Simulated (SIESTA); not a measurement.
Ge2W:

```
W Ge
1.0
    -1.66000    1.66000    4.09600
     1.66000   -1.66000    4.09600
     1.66000    1.66000   -4.09600
W Ge
1 2
Direct
  0.00000 0.00000 0.00000
  0.66670 0.66670 0.00000
  0.33330 0.33330 0.00000
```

| Quantity | Value |
| --- | --- |
| Program | SIESTA 5.4.2 |
| Task | single point |
| Functional | PBE |
| Potentials or basis | PseudoDojo 0.4 standard (PBE files) |
| Basis | DZP (energy shift 0.002 Ry) |
| Grid cutoff | 800 Ry |
| Energy shift | 0.002 Ry |
| k mesh | 11 × 11 × 11 |
| Occupations | fermi-dirac, width 0.05 eV |
| Spin | no spin polarisation |

On this cell: pressure 8.5 GPa; largest force 0.553 eV/Å; band gap on the k mesh none (metal or under the smearing width).

The same run follows on a disturbed copy (atoms moved at random, drawn with an rms of 0.05 Å):

```
CELL_PARAMETERS angstrom
-1.66000 1.66000 4.09600
1.66000 -1.66000 4.09600
1.66000 1.66000 -4.09600
ATOMIC_POSITIONS crystal
W 0.00978 0.00137 0.01706
Ge 0.66588 0.65962 0.99815
Ge 0.32827 0.33224 0.00372
```

Q: What changes?

A: The energy (extrapolated to zero smearing) moves by +6.7 meV/atom; pressure 8.3 GPa; largest force 0.825 eV/Å; band gap on the k mesh none (metal or under the smearing width).

Forces on the atoms (eV/Å):
```
W   -0.146 -0.354 -0.119
Ge   0.234  0.133 -0.671
Ge  -0.088  0.221  0.790
```

Stress tensor (GPa, compression positive):
```
 7.44  0.03  0.07
 0.03  7.39  0.05
 0.07  0.05 10.04
```

Caveats: semicore shells carry a single zeta, which can move pressures by several GPa and volumes by a few percent; the cell's inner coordinates are idealised or old, which leaves forces on the atoms; the basis of atomic orbitals isn't converged, which shifts pressures, moduli and gaps.

Cost: of two timed runs behind this (PBE single point; inputs of 3 atoms), the shorter needed 4.6 min of wall time and the longer 4.9 min, on one thread of Arm Neoverse V1. Launch command of the longer: `siesta < Ge2W.fdf > Ge2W.out 2>&1`. The hosts were shared, so the times are rough.
